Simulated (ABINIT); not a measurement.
Runs of ABINIT 10.8.3 (patched build) on MgS3. It takes space group Pmm2 (No. 25, orthorhombic). Conventional cell: a = 4.231 Å, b = 4.830 Å, c = 3.664 Å, α = 90.00°, β = 90.00°, γ = 90.00°. S (site symmetry mm2) has 2 S at 2.44 Å and 2 Mg at 2.69 Å as nearest neighbours. S (site symmetry mm2) has 2 S at 2.25 Å and 2 Mg at 2.56 Å as nearest neighbours. Around S (site symmetry mm2) lie 4 S at 2.25 to 2.44 Å. Around Mg (site symmetry mm2) lie 6 S at 2.56 to 2.91 Å. The cell comes from a database or a generator and needn't be the stable form of this composition.

```csv
level,potentials or basis,cell,cutoff (eV),fine-grid cutoff,pressure (GPa),largest force (eV/Å)
PBEsol,PseudoDojo NC SR PBEsol v0.4.1 standard,atoms moved at random,1143,-,-1.9,0.64
SCAN,SPMS NC PBE v1.0,as given,980,-,(a),0.74
PBEsol,PseudoDojo NC SR PBEsol v0.4 stringent,as given,1034,-,-2.2,0.67
WC,"unnamed-code PAW PBE default generated set, frozen core",as given,419,838.111 eV,-1.7,(b)
```

Alike in all rows: task single point; no spin polarisation; k mesh 4 × 4 × 5; smearing fermi-dirac 0.05 eV; the mesh is coarse, so values aren't converged.

**Question.** Estimate the missing entries.

**Answer.** (a) 0.1; (b) 0.68.

Caveats: all runs use coarse meshes; a meta-GGA on potentials with a model core is unreliable (some runs); the potentials were made for another functional, which shifts forces and pressure (some runs); the PAW data sets were made with another functional, which shifts forces and pressure a little (some runs); the atomic spheres overlap (some runs).

Wall time of the runs with 4 atoms in the input: WC single point, 36 s on one thread of Intel Xeon 6975P-C (Granite Rapids); PBEsol single point (2 runs), 98 s to 3 min each on one thread of Arm Neoverse V1; SCAN single point, 8.5 min on one thread of Intel Xeon 6975P-C (Granite Rapids). Launch command: `abinit run.abi > log 2>&1`. Each time covers all that its run computed. The hosts were shared with other jobs.
